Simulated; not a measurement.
# Ga2SeS2: further runs on a relaxed guess

This session takes a relaxed cell of Ga2SeS2 and sets out to see whether it has a gap, which orbitals make up the states near it and how charge is shared, tighten the relaxation and compute its phonons.

Program: an electronic-structure code. Level of theory: DFT PBE, scalar-relativistic, plane waves, PAW. These are calculated values, not measurements.

3 further runs of the same task are left out: 1 that didn't finish, 2 set aside as unsound or not needed. Runs told in other sessions of the task aren't counted.

## (1) The system as given

The structure is trigonal, space group P-3m1 (No. 164). The conventional cell has a = 3.621 Å, b = 3.621 Å, c = 10.194 Å, α = 90.00°, β = 90.00°, γ = 120.00°. Ga (site symmetry 3m) is surrounded by 3 S at 2.38 Å and 3 Se at 2.78 Å. Se (site symmetry -3m) has 6 Ga at 2.78 Å in its first shell of neighbours. S (site symmetry 3m) has 3 Ga at 2.38 Å in its first shell of neighbours.

As a file:

```
CELL_PARAMETERS angstrom
3.62146 0.00000 0.00000
-1.81073 3.13628 0.00000
0.00000 0.00000 10.19380
ATOMIC_POSITIONS crystal
Ga 0.33333 0.66667 0.18046
Ga 0.66667 0.33333 0.81954
Se 0.00000 0.00000 0.00000
S 0.33333 0.66667 0.70884
S 0.66667 0.33333 0.29116
```

It is the end of an earlier relaxation with the same method, from a database cell with other species swapped in; it needn't be the stable form of this composition. At a tolerance of 0.05 Å it has space group P-3m1 (No. 164); it has 23.16 Å³/atom, an uncorrected energy of -0.49 eV/atom over the elements.

## (2) Static run: bands, density of states and charges

Input file input.yaml:

```yaml
crystal:
  lattice:
    - [3.6214639653, 0.0, 0.0]
    - [-1.8107319826, 3.1362797928, 0.0]
    - [0.0, 0.0, 10.1938013394]
  atoms:
    - { symbol: Ga, position: [0.3333333333, 0.6666666667, 0.1804588671] }
    - { symbol: Ga, position: [0.6666666667, 0.3333333333, 0.8195411329] }
    - { symbol: Se, position: [0.0, 0.0, 0.0] }
    - { symbol: S, position: [0.3333333333, 0.6666666667, 0.7088355876] }
    - { symbol: S, position: [0.6666666667, 0.3333333333, 0.2911644124] }
basis:
  ecutwfc: 420
kpoints:
  mp_grid: { grid: [12, 12, 4] }
  band_path:
    path:
      - [[0.0, 0.0, 0.0], [0.5, 0.0, 0.0], [0.33333333, 0.33333333, 0.0], [0.0, 0.0, 0.0], [0.0, 0.0, 0.5], [0.5, 0.0, 0.5], [0.33333333, 0.33333333, 0.5], [0.0, 0.0, 0.5]]
      - [[0.5, 0.0, 0.5], [0.5, 0.0, 0.0]]
      - [[0.33333333, 0.33333333, 0.5], [0.33333333, 0.33333333, 0.0]]
    npoints: 14
hamiltonian:
  xc: pbe
scf:
  occupations: { method: gaussian, width: 0.1 }
  n_extra_bands: 12
output:
  forces: true
  stress: true
  eigenvalues: true
  populations: true
  dos: { projected: true, de: 0.02, nscf_kmesh: { grid: [15, 15, 5] } }
  bader: true
  write_density: true
  write_potential: true
  elf: true
  volumetric_format: npy
```

Command:

```console
> dft run input.yaml --threads 1 --pin off --max-ram 2560MiB --backend cpu --events-out ev --progress --plain --runs-dir out
```

Output:

```text
Warning: RAYON_NUM_THREADS=1 ignored (pool sized by the plan → 1); use --threads N
scf.n_extra_bands = 12 over 27 filled bands (N_el = 54.0): the run solves 39 bands
Engine: dft, x86_64-unknown-linux-gnu
Pseudopotentials: kind: paw
Pseudopotential: Ga, paw, valence charge 13, recommended cutoff 420 eV (normal), Ga.paw
Pseudopotential: Se, paw, valence charge 16, recommended cutoff 420 eV (normal), Se.paw
Pseudopotential: S, paw, valence charge 6, recommended cutoff 420 eV (normal), S.paw
Functional definition: PBE
  parameter kappa = 0.804
  parameter beta = 0.06672455060314922
  exchange = pbe_x(kappa = kappa, mu = beta*pi^2/3)
  correlation = pbe_c(beta = beta)
Crystal: 5 atoms, lattice volume = 115.780 Å³
Basis set: ecut = 420 eV, 2243 PW (Γ), exchange–correlation on 50×50×144 points (8 copies of the dense FFT grid, shifted against one another)
Bands: 39, of which v1, the nominal top of the filled ones, is band 27 counted from 1 (26 counted from 0)
Symmetry: 12 space group operations
Space group: P-3m1 (ITA 164), of the structure as read, at distance tolerance 4.9e-5 Å
k-points: 69 of 576
Non-local potential: Ga, projectors of the file, l = 0: 2, l = 1: 2, l = 2: 3, l = 3: 1
Non-local potential: Se, projectors of the file, l = 0: 2, l = 1: 2, l = 2: 3, l = 3: 1
Non-local potential: S, projectors of the file, l = 0: 2, l = 1: 2, l = 2: 2
PAW form: soft (Blöchl's): semilocal exchange-correlation on the pseudo side does not see the compensation charge
PAW one-centre angular grid: Ga, 590 points (default); XC on 64 Gauss nodes
PAW one-centre angular grid: Se, 590 points (default); XC on 64 Gauss nodes
PAW one-centre angular grid: S, 110 points (default); XC on 64 Gauss nodes
Initial density: superposition of atomic densities (neutral atoms: chi_scale 0, normalization atom), corrected by the library's trained network
Initial wavefunctions: pseudopotential atomic-orbital guess
Functional: x = pbe(κ = 0.804, μ = 0.2195149727645171), c = pbe(β = 0.06672455060314922)
SCF iter   1: F=—  HF=-14841.682198 eV  |F-HF|=—  |Δ(HF+E_count)|=         —  Δρ=1.63e-3  dr2=6.25e-3  ethr=1.77e-3  ⟨swp⟩=5.4  Hψ=11349  notcnv=0  defer=180
preconditioner: auto → LDOS  [metal: Δε(μ)=0.050 eV  Ē_g=15.920 eV  σ=0.100 eV  W_gap=0.27  n_scr=36 (ndim 8)  ℏωp=22.9 eV  f_vac=0.171  D(μ)=1.09/eV (n_scr^D=4)  β→1.0]
SCF iter   2: F=—  HF=-14841.681213 eV  |F-HF|=—  |Δ(HF+E_count)|=   9.85e-4  Δρ=1.54e-3  dr2=6.04e-3  ethr=1.16e-5  ⟨swp⟩=2.0  Hψ=4766  notcnv=0  defer=200
SCF iter   3: F=—  HF=-14841.679398 eV  |F-HF|=—  |Δ(HF+E_count)|=   1.81e-3  Δρ=3.49e-4  dr2=3.07e-4  ethr=1.12e-5  ⟨swp⟩=2.0  Hψ=3857  notcnv=0  defer=200
SCF iter   4: F=—  HF=-14841.679268 eV  |F-HF|=—  |Δ(HF+E_count)|=   1.30e-4  Δρ=9.63e-5  dr2=8.67e-6  ethr=5.68e-7  ⟨swp⟩=2.0  Hψ=3856  notcnv=0  defer=200
SCF iter   5: F=—  HF=-14841.679372 eV  |F-HF|=—  |Δ(HF+E_count)|=   1.04e-4  Δρ=3.55e-5  dr2=1.63e-6  ethr=1.60e-8  ⟨swp⟩=2.0  Hψ=4147  notcnv=0  defer=200
SCF iter   6: F=—  HF=-14841.679371 eV  |F-HF|=—  |Δ(HF+E_count)|=   8.91e-7  Δρ=1.61e-5  dr2=5.84e-7  ethr=3.02e-9  ⟨swp⟩=2.0  Hψ=3867  notcnv=0  defer=200
SCF iter   7: F=-14841.679371 eV  HF=-14841.679371 eV  |F-HF|=3.05e-8  |Δ(HF+E_count)|=   1.41e-7  Δρ=4.77e-6  dr2=3.72e-8  ethr=1.85e-10  ⟨swp⟩=13.6  Hψ=20325  notcnv=0
SCF 1 converged in 7 iterations: F = -14841.679371 eV  dr2 = 3.72e-8
NSCF: frozen V_eff on 129 k-points
NSCF: frozen V_eff on 119 k-points
SCF converged after 7 iterations
Free energy (F): -14841.679371 eV
Harris-Foulkes:  -14841.679371 eV  (|F-HF|=3.05e-8)
Internal energy: -14841.674001 eV  (E = F + TS)
E sigma→0 (E₀):  -14841.676686 eV
Entropy (-TS):   -0.005369 eV (-1.074 meV/atom)
Fermi energy:    5.756412 eV
--- Per-component energies (eV) ---
  E_band       = -585.038232
  E_kinetic    = 561.487239
  E_local      = -10672.126016  (includes V_loc(G=0)·N_el)
  E_nonlocal   = 316.914437
  E_hartree    = 5110.640371
  E_xc         = -433.947748
  E_vxc        = -385.856648  (∫ρ·V_xc dr)
  E_paw        = -7097.274821  (= ΣΔE_a)
  E_vpaw       = -626.744413  (= ΣTr[D̂ρ^β])
  E_aug_tail   = -0.000744  (compensation charges beyond the density's cutoff)
  E_ewald      = -2627.366719
  E_smearing   = -0.005369  (= −TS)
  E_closure    = -0.000000  (closes the sum)
  Σ components = -14841.679371   (vs F -14841.679371, Δ=0.00e0)
--- Forces (eV/Å), atoms counted from 1 ---
  atom   1  Ga     0.00000000     0.00000000     0.00034918
  atom   2  Ga    -0.00000000    -0.00000000    -0.00034918
  atom   3  Se    -0.00000000     0.00000000     0.00000000
  atom   4  S     -0.00000000     0.00000000    -0.00017681
  atom   5  S     -0.00000000    -0.00000000     0.00017681
  max |Σ_I F_I| component: 6.59e-17 eV/Å
--- Stress (GPa, compression-positive) ---
        0.003145      -0.000000      -0.000000
       -0.000000       0.003145      -0.000000
       -0.000000      -0.000000       0.005164
  P = ⅓ Tr σ = 0.0038 GPa (0.038 kbar)
--- Band table (eV; the first three rows and the last of 69) ---
  k-point 0: bands = ["-41.2654", "-41.2654", "-41.2598", "-41.2598", "-41.2568", "-9.0168", "-9.0162", "-9.0061", "-9.0061", "-9.0004", "-9.0004", "-8.9242", "-8.9242", "-8.9203", "-8.9203", "-8.3970", "-7.7110", "-6.7854", "-0.3694", "1.8969", "4.6209", "4.6209", "4.6444", "4.6444", "4.8778", "5.7445", "5.7445", "7.1359", "8.5871", "9.4654", "10.6608", "10.6608", "11.6961", "11.6961", "11.9586", "12.4676", "13.8562", "14.5809", "14.5809"]
  k-point 1: bands = ["-41.2654", "-41.2654", "-41.2598", "-41.2598", "-41.2568", "-9.0170", "-9.0160", "-9.0061", "-9.0061", "-9.0004", "-9.0004", "-8.9242", "-8.9242", "-8.9203", "-8.9203", "-8.3936", "-7.7206", "-6.7771", "-0.4062", "2.0111", "4.6240", "4.6240", "4.6413", "4.6413", "4.6745", "5.7446", "5.7446", "7.3386", "8.5475", "9.4606", "10.6556", "10.6556", "11.7063", "11.7063", "11.8718", "12.5369", "13.7453", "14.5994", "14.5994"]
  k-point 2: bands = ["-41.2654", "-41.2654", "-41.2598", "-41.2598", "-41.2568", "-9.0171", "-9.0159", "-9.0061", "-9.0061", "-9.0004", "-9.0004", "-8.9242", "-8.9242", "-8.9203", "-8.9203", "-8.3901", "-7.7302", "-6.7689", "-0.4411", "2.1335", "4.4788", "4.6293", "4.6293", "4.6360", "4.6360", "5.7446", "5.7446", "7.5388", "8.4940", "9.4554", "10.6504", "10.6504", "11.7163", "11.7163", "11.7937", "12.6015", "13.6371", "14.6189", "14.6189"]
  k-point 68: bands = ["-41.2648", "-41.2648", "-41.2601", "-41.2601", "-41.2562", "-9.2086", "-9.2086", "-9.0848", "-9.0033", "-8.9285", "-8.9285", "-8.9167", "-8.9167", "-8.9140", "-8.9122", "-6.1200", "-5.9652", "-5.9652", "-0.9144", "-0.9144", "0.8763", "1.8788", "1.9578", "1.9578", "3.8244", "3.8244", "4.5177", "7.7391", "7.7391", "10.8321", "12.2337", "12.2337", "12.4713", "13.5950", "13.5950", "14.6587", "14.8171", "14.8185", "14.8185"]
--- Löwdin populations: 5 sites ---
  site symbol       q [e]
     0     Ga     12.7638
     1     Ga     12.7638
     2     Se     16.0949
     3      S      6.1027
     4      S      6.1027
  spilling = 0.003188 (of n_electrons = 54.000000)
--- Bader charges: 5 sites ---
  site symbol  charge [e]  shift [e]
     0     Ga      1.1455     0.0016
     1     Ga      1.1455     0.0016
     2     Se     -0.7554     0.0004
     3      S     -0.7678     0.0018
     4      S     -0.7678     0.0018
  estimated error of the sums over rays = 4.8e-4 e
```

Run time: 3.3 min. Hardware: 1 thread of Intel Xeon at 2.50GHz (Skylake/Cascade Lake), shared host; peak memory 0.65 GiB.

Site by site:

```tsv
atom	Löwdin electrons	Bader charge (e)	Bader volume (Å³)
Ga1	12.76	+1.15	12.2
Ga2	12.76	+1.15	12.2
Se3	16.09	-0.76	24.8
S4	6.10	-0.77	29.7
S5	6.10	-0.77	29.7
```

The Löwdin counts miss 0.17 of the 54 electrons, which the atomic orbitals do not span, so they are no charges.

From bands.tsv, the levels nearest the Fermi level at the path's corners, in eV from the Fermi level:

```
point  band 24  band 25  band 26  band 27  band 28  band 29  band 30  band 31
    Γ    -1.11    -0.88    -0.01    -0.01     1.38     2.83     3.71     4.90
    M    -2.65    -2.33    -1.02    -0.58    -0.14     2.28     3.73     5.44
    K    -3.83    -1.86    -1.86    -1.20     1.86     1.86     4.76     6.62
    Γ    -1.11    -0.88    -0.01    -0.01     1.38     2.83     3.71     4.90
    A    -1.12    -1.12    -0.01    -0.01     1.78     2.74     3.70     4.89
    L    -2.73    -2.35    -0.88    -0.57    -0.04     2.17     3.65     5.39
    H    -3.80    -1.93    -1.93    -1.24     1.98     1.98     5.08     6.48
    A    -1.12    -1.12    -0.01    -0.01     1.78     2.74     3.70     4.89
    L    -2.73    -2.35    -0.88    -0.57    -0.04     2.17     3.65     5.39
    M    -2.65    -2.33    -1.02    -0.58    -0.14     2.28     3.73     5.44
    H    -3.80    -1.93    -1.93    -1.24     1.98     1.98     5.08     6.48
    K    -3.83    -1.86    -1.86    -1.20     1.86     1.86     4.76     6.62
```

Counts of states by energy window (eV from the Fermi level), total and by projection:

| from | to | total | Ga 4s | Ga 4p | Se 4p | S 3p |
| --- | --- | --- | --- | --- | --- | --- |
| -7 | -6 | 2.30 | 0.97 | 0.08 | 0.32 | 0.76 |
| -6 | -5 | 1.05 | 0.36 | 0.05 | 0.16 | 0.32 |
| -5 | -4 | 1.98 | 0.14 | 0.48 | 0.57 | 0.64 |
| -4 | -3 | 2.65 | 0.08 | 0.61 | 0.49 | 1.34 |
| -3 | -2 | 4.00 | 0.07 | 0.70 | 0.52 | 2.56 |
| -2 | -1 | 3.22 | 0.03 | 0.30 | 0.80 | 2.00 |
| -1 | 0 | 2.64 | 0.02 | 0.07 | 1.42 | 1.08 |
| 0 | 1 | 0.56 | 0.18 | 0.10 | 0.09 | 0.16 |
| 1 | 2 | 1.06 | 0.36 | 0.17 | 0.17 | 0.29 |
| 2 | 3 | 2.38 | 0.96 | 0.18 | 0.33 | 0.69 |
| 3 | 4 | 0.24 | 0.01 | 0.12 | 0.00 | 0.02 |
| 4 | 5 | 1.73 | 0.02 | 0.99 | 0.02 | 0.18 |
| 5 | 6 | 4.06 | 0.08 | 1.95 | 0.09 | 0.53 |

A further 36 or so states lie below the table's range.

Density in a lattice plane of the grid's cell (edges 3.62 and 10.19 Å, at 0.333 of the third edge), which holds Ga and S.

Values in e/Å³, 12 rows by 6 columns:
```
 0.19  0.20  0.18  0.22  0.31  0.22
 0.20  0.11  0.20  2.16 33.49  2.00
 0.31  0.35  0.31  0.45  1.11  0.43
 0.19  0.29  0.20  0.08  0.03  0.08
 0.03  0.05  0.03  0.01  0.00  0.01
 0.01  0.01  0.01  0.01  0.01  0.01
 0.03  0.01  0.03  0.11  0.19  0.11
 0.19  0.06  0.20  0.92  1.13  0.92
 0.31  0.16  0.32  0.98  0.92  0.98
 0.19  0.25  0.20  0.20  0.23  0.20
 0.19  0.29  0.18  0.07  0.04  0.07
 0.30  0.47  0.29  0.11  0.06  0.11
```
Columns run along the first of these edges and rows up along the second, over one cell in 6 and 12 even steps from the bottom left corner. Atoms in the plane (fractional): Ga at (0.67, 0.82), S at (0.67, 0.29).

ELF in the same plane.

Ten even steps from ' ' (0.00) to '@' (0.91):
```
**####++::::::--
--------::::::::
::....::..    ::
--====--..    ::
**####++::::::--
######**::....--
**####==..    ::
==**++::        
  ....          
                
      ..++####==
==    **@@@@@@%%
**  ..##@@@@@@@@
##..::%%%%..--@@
**::--##%%==**@@
--::::==##%%%%##
::::::::::----::
--====::      ..
**####++..    ::
**%%##**::  ..--
```
Columns run along the first of these edges and rows up along the second, over one cell in 8 and 20 even steps from the bottom left corner. Atoms in the plane (fractional): Ga at (0.67, 0.82), S at (0.67, 0.29).

Both are smooth fields of the valence electrons: close to the nuclei they are not physical.

The highest ELF values outside the cores: 0.94 beside S, off the lines to its neighbours, 0.8 Å from S; 0.88 on the S–Ga line, 0.8 Å from S; 0.81 in the shell around Se, 0.9 Å from Se.

[end of part 1 of 3]
